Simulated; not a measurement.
# AlGaPH+ (doublet): one geometry, many settings

Aim: run AlGaPH+ (doublet) at one geometry under a spread of methods and options, and see what each costs and gives.

The runs use an electronic-structure code, Gaussian basis; the settings change from run to run.

27 further runs of the same task are left out: 2 for a known fault of the program, 11 that didn't finish, 14 set aside as unsound or not needed.

## 1. The geometry

The geometry is a PBE0/def2-TZVP stationary point (not a proven minimum) of the parent state, kept for this charge and spin. No spin-orbit coupling is included. The filled d shell of Ga may be among the frozen orbitals whatever the setting's name suggests; the logs give the count.

4 atoms, charge 1, spin multiplicity 2.

Atoms are counted from 1 here; the program's logs count them from 0.

Bond lengths: Al1–P2 2.264 Å, Al1–Ga3 2.612 Å, Al1–H4 1.731 Å, P2–Ga3 2.272 Å, Ga3–H4 1.923 Å. Angles: P2–Al1–Ga3 55.0°, P2–Al1–H4 102.4°, Ga3–Al1–H4 47.4°, Al1–P2–Ga3 70.3°, Al1–Ga3–P2 54.7°, Al1–Ga3–H4 41.5°, P2–Ga3–H4 96.2°, Al1–H4–Ga3 91.1°.

## 2. BCCD on ROHF/cc-pVDZ

in.yaml

```yaml
crystal:
  periodic: [false, false, false]
  atoms:
    - {symbol: Al, position_ang: [0.000000, 1.003938, 1.483451]}
    - {symbol: P, position_ang: [0.000000, -1.182613, 0.896493]}
    - {symbol: Ga, position_ang: [0.000000, 0.110828, -0.971553]}
    - {symbol: H, position_ang: [0.000000, 1.800570, -0.053547]}
basis:
  gaussian: {orbitals: cc-pVDZ}
total_charge: 1
magnetization: {spin_polarized: false, initial_magnetization: 1}
correlation: {method: bccd, electrons: outside_noble_gas}
scf: {omitted_lower_state_checks: [cluster_reference]}
output: {forces: true}
```

Started as:

```sh
> dft run in.yaml --threads 1 --pin off --events-out ev --progress --plain --max-ram 2393MiB
```

Output, shortened:

```text
Functional definition: HF
  name "HF"
  cite "Fock, Z. Phys. 61, 126 (1930) doi:10.1007/BF01340294"
  parent pbe
[...]
740 factors; integrals over basis functions are off by at most 1.0e-3 eV
[...]
mean field -68195.46978782 eV, -2506.1372901526 hartree, gradient 2.5e-6 eV, S^2 0.750000; 10 other end points of the search recorded, 0 dependent functions left out
24 core orbitals not correlated: weight in the atoms' cores, before any rotation towards them, 0.998 or more for the frozen orbitals, at most 0.002 for the correlated occupied ones
reference -68195.46978782 eV, -2506.1372901526 hartree; 6, 5 occupied and 38, 39 virtual orbitals, 740 factors
second order -5.74484062 eV of doubles, -0.04092993 eV of singles
cycle   1  -6.18543538 eV  change   -4.0e-1 eV  update   1.1e-1
[...]
cycle  26  -6.51148286 eV  change    3.9e-7 eV  update   6.5e-7
[...]
Total energy: -68201.98127067 eV, -2506.3765827340 hartree
Atom 0 at     0.000000     1.003938     1.483451 Å, force    -0.000000    -0.313160    -0.967072 eV/Å
Atom 1 at     0.000000    -1.182613     0.896493 Å, force    -0.000000    -0.659057     1.632450 eV/Å
Atom 2 at     0.000000     0.110828    -0.971553 Å, force     0.000000     0.506026    -1.495794 eV/Å
Atom 3 at     0.000000     1.800570    -0.053547 Å, force     0.000000     0.466191     0.830416 eV/Å
Dipole moment:    -0.000000     0.862784     0.590112 e Å
Checks for a lower state left out: cluster_reference
```

Run time: 16 s. Hardware: 1 thread of Arm Neoverse V2, shared host.

From the report: correlation -6.5115 eV; largest double amplitude 0.09.

## 3. BCCD(T) on ROHF/cc-pVDZ

Edit in.yaml of step 2 so:

```diff
@@ -11,4 +11,3 @@
 magnetization: {spin_polarized: false, initial_magnetization: 1}
-correlation: {method: bccd, electrons: outside_noble_gas}
+correlation: {method: bccd_t, electrons: outside_noble_gas}
 scf: {omitted_lower_state_checks: [cluster_reference]}
-output: {forces: true}
```

The command is unchanged.

Output, shortened:

```text
Functional definition: HF
  name "HF"
  cite "Fock, Z. Phys. 61, 126 (1930) doi:10.1007/BF01340294"
  parent pbe
[...]
740 factors; integrals over basis functions are off by at most 1.0e-3 eV
[...]
mean field -68195.46978782 eV, -2506.1372901526 hartree, gradient 2.5e-6 eV, S^2 0.750000; 10 other end points of the search recorded, 0 dependent functions left out
24 core orbitals not correlated: weight in the atoms' cores, before any rotation towards them, 0.998 or more for the frozen orbitals, at most 0.002 for the correlated occupied ones
reference -68195.46978782 eV, -2506.1372901526 hartree; 6, 5 occupied and 38, 39 virtual orbitals, 740 factors
second order -5.74484062 eV of doubles, -0.04092993 eV of singles
cycle   1  -6.18543537 eV  change   -4.0e-1 eV  update   1.1e-1
[...]
cycle  21  -6.51148280 eV  change    9.3e-6 eV  update   1.3e-5
perturbative correction -0.42887622 eV, -0.0157609105 hartree
Total energy: -68202.41014684 eV, -2506.3923436424 hartree
Checks for a lower state left out: cluster_reference
```

Run time: 9 s. Hardware: 1 thread of Arm Neoverse V2, shared host.

From the report: correlation -6.9404 eV; largest double amplitude 0.09.

## 4. CCSD on UHF/cc-pVDZ

Edit in.yaml of step 3 so:

```diff
@@ -10,4 +10,5 @@
 total_charge: 1
-magnetization: {spin_polarized: false, initial_magnetization: 1}
-correlation: {method: bccd_t, electrons: outside_noble_gas}
+magnetization: {spin_polarized: true, initial_magnetization: 1}
+correlation: {method: ccsd, electrons: valence}
 scf: {omitted_lower_state_checks: [cluster_reference]}
+output: {forces: true}
```

The command is unchanged.

Output, shortened:

```text
Functional definition: HF
  name "HF"
  cite "Fock, Z. Phys. 61, 126 (1930) doi:10.1007/BF01340294"
  parent pbe
[...]
740 factors; integrals over basis functions are off by at most 1.0e-3 eV
[...]
mean field -68196.17545939 eV, -2506.1632231046 hartree, gradient 3.5e-6 eV, S^2 1.779578; 18 other end points of the search recorded, 0 dependent functions left out
19 core orbitals not correlated: weight in the atoms' cores, before any rotation towards them, 1.000 or more for the frozen orbitals, at most 0.000 for the correlated occupied ones
reference -68196.17545939 eV, -2506.1632231046 hartree; 11, 10 occupied and 38, 39 virtual orbitals, 740 factors
second order -4.96454445 eV of doubles, -0.00000000 eV of singles
cycle   1  -5.58123100 eV  change   -6.2e-1 eV  update   8.7e-2
[...]
cycle  26  -5.96461925 eV  change    3.8e-8 eV  update   1.7e-7
WARN: the results are in doubt because among natural orbitals the method converges to other amplitudes
[...]
Total energy: -68202.14007864 eV, -2506.3824188191 hartree
Atom 0 at     0.000000     1.003938     1.483451 Å, force     0.000000     2.039516     1.387160 eV/Å
Atom 1 at     0.000000    -1.182613     0.896493 Å, force    -0.000000    -2.353652     0.737260 eV/Å
Atom 2 at     0.000000     0.110828    -0.971553 Å, force     0.000000     0.538919    -2.194640 eV/Å
Atom 3 at     0.000000     1.800570    -0.053547 Å, force    -0.000000    -0.224783     0.070220 eV/Å
Dipole moment:    -0.000000     0.394761     0.279112 e Å
In doubt: among natural orbitals the method converges to other amplitudes
Checks for a lower state left out: cluster_reference
```

Wall time 31 s (1 thread of Arm Neoverse V2, shared host).

From the report: ⟨S²⟩ of the determinant 1.780 (pure doublet: 0.75); correlation -5.9646 eV; T1 0.020; largest double amplitude 0.07. The determinant is far from a pure spin state, so its energy mixes those of several spin states (harmless only where they are near-degenerate, as at dissociation). The program marks this result as in doubt; its last lines say why.

## 5. CISD/6-31G*

in.yaml

```yaml
crystal:
  periodic: [false, false, false]
  atoms:
    - {symbol: Al, position_ang: [0.000000, 1.003938, 1.483451]}
    - {symbol: P, position_ang: [0.000000, -1.182613, 0.896493]}
    - {symbol: Ga, position_ang: [0.000000, 0.110828, -0.971553]}
    - {symbol: H, position_ang: [0.000000, 1.800570, -0.053547]}
basis:
  gaussian: {orbitals: "6-31G*"}
total_charge: 1
magnetization: {spin_polarized: false, initial_magnetization: 1}
correlation: {active_space: {ras: {orbitals: [5, 1, 45], electrons: 11, max_holes: 2, max_particles: 2}, fixed_orbitals: true}}
```

Launched as before.

Output, shortened:

```text
Functional definition: HF
  name "HF"
  cite "Fock, Z. Phys. 61, 126 (1930) doi:10.1007/BF01340294"
  parent pbe
[...]
673 factors; integrals over basis functions are off by at most 9.5e-4 eV
[...]
mean field -68187.73742091 eV, -2505.8531309100 hartree, gradient 8.8e-6 eV, S^2 0.750000; 10 other end points of the search recorded, 0 dependent functions left out
reference -68187.73742091 eV, -2505.8531309100 hartree; 30, 29 occupied and 45, 46 virtual orbitals, 673 factors
state -68193.31119408 eV, -2506.0579632958 hartree
Total energy: -68193.31119408 eV, -2506.0579632958 hartree
```

It took 12 s on 1 thread of Arm Neoverse V2, shared host.

From the report: 70,393 determinants.

## 6. BCCD on UHF/cc-pVDZ

in.yaml

```yaml
crystal:
  periodic: [false, false, false]
  atoms:
    - {symbol: Al, position_ang: [0.000000, 1.003938, 1.483451]}
    - {symbol: P, position_ang: [0.000000, -1.182613, 0.896493]}
    - {symbol: Ga, position_ang: [0.000000, 0.110828, -0.971553]}
    - {symbol: H, position_ang: [0.000000, 1.800570, -0.053547]}
basis:
  gaussian: {orbitals: cc-pVDZ}
total_charge: 1
magnetization: {spin_polarized: true, initial_magnetization: 1}
correlation: {method: bccd, electrons: outside_noble_gas}
output: {forces: true}
```

The command is unchanged.

Output, shortened:

```text
Functional definition: HF
  name "HF"
  cite "Fock, Z. Phys. 61, 126 (1930) doi:10.1007/BF01340294"
  parent pbe
[...]
740 factors; integrals over basis functions are off by at most 1.0e-3 eV
[...]
mean field -68196.17545939 eV, -2506.1632231046 hartree, gradient 3.5e-6 eV, S^2 1.779578; 29 other end points of the search recorded, 0 dependent functions left out
determinant -68196.17545939 eV, -2506.1632231046 hartree, with singles and doubles -68201.61754271 eV, -2506.3632159780 hartree
determinant -68196.15638223 eV, -2506.1625220321 hartree, with singles and doubles -68201.58666106 eV, -2506.3620810980 hartree
determinant -68196.12540007 eV, -2506.1613834584 hartree, with singles and doubles -68201.55722747 eV, -2506.3609994338 hartree
determinant -68195.78397209 eV, -2506.1488362118 hartree, with singles and doubles -68201.93868492 eV, -2506.3750177363 hartree
[...]
24 core orbitals not correlated: weight in the atoms' cores, before any rotation towards them, 0.998 or more for the frozen orbitals, at most 0.002 for the correlated occupied ones
reference -68195.57403315 eV, -2506.1411210979 hartree; 6, 5 occupied and 38, 39 virtual orbitals, 740 factors
second order -5.67518137 eV of doubles, -0.00000000 eV of singles
cycle   1  -6.40931665 eV  change    3.5e-2 eV  update   2.4e-2
[...]
cycle  21  -6.41370197 eV  change    1.7e-7 eV  update   1.1e-6
[...]
Total energy: -68201.98773512 eV, -2506.3768202981 hartree
Atom 0 at     0.000000     1.003938     1.483451 Å, force     0.000000    -0.314138    -0.966980 eV/Å
Atom 1 at     0.000000    -1.182613     0.896493 Å, force    -0.000000    -0.655809     1.629159 eV/Å
Atom 2 at     0.000000     0.110828    -0.971553 Å, force     0.000000     0.504588    -1.491744 eV/Å
Atom 3 at     0.000000     1.800570    -0.053547 Å, force     0.000000     0.465359     0.829565 eV/Å
Dipole moment:    -0.000000     0.862828     0.588861 e Å
```

Run time: 79 s. Hardware: 1 thread of Arm Neoverse V2, shared host.

From the report: ⟨S²⟩ of the determinant 0.793 (pure doublet: 0.75); correlation -6.4137 eV; largest double amplitude 0.09.

## 7. All runs side by side

Where basis and cores are those of an earlier RCCSDT(Q)/cc-pVDZ run (-68202.4921 eV), and the state is the same kind, the miss against it is given. † marks a result that the program doubts.

| level | correlated | functions | energy (eV) | from RCCSDT(Q) (meV) | time |
| --- | --- | --- | --- | --- | --- |
| BCCD on ROHF/cc-pVDZ | outside noble gas | 68 | -68201.9813 | 510.8 | 16 s |
| BCCD(T) on ROHF/cc-pVDZ | outside noble gas | 68 | -68202.4101 | 81.9 | 9 s |
| CCSD on UHF/cc-pVDZ † | valence | 68 | -68202.1401 |  | 31 s |
| CISD/6-31G* | outside noble gas | 75 | -68193.3112 |  | 12 s |
| BCCD on UHF/cc-pVDZ | outside noble gas | 68 | -68201.9877 | 504.3 | 79 s |

## 8. What came out

| quantity | value |
| --- | --- |
| runs | 5 |
| quickest | BCCD(T) on ROHF/cc-pVDZ, 9 s |
| slowest | BCCD on UHF/cc-pVDZ, 79 s |

What this shows: Total energies in different bases, with other cores or another treatment of relativity can't be set against each other. BCCD on UHF/cc-pVDZ took 9 times as long as BCCD(T) on ROHF/cc-pVDZ; the jobs differ in more than the method. Among the correlated runs with a miss given, it spans +82 to +511 meV.
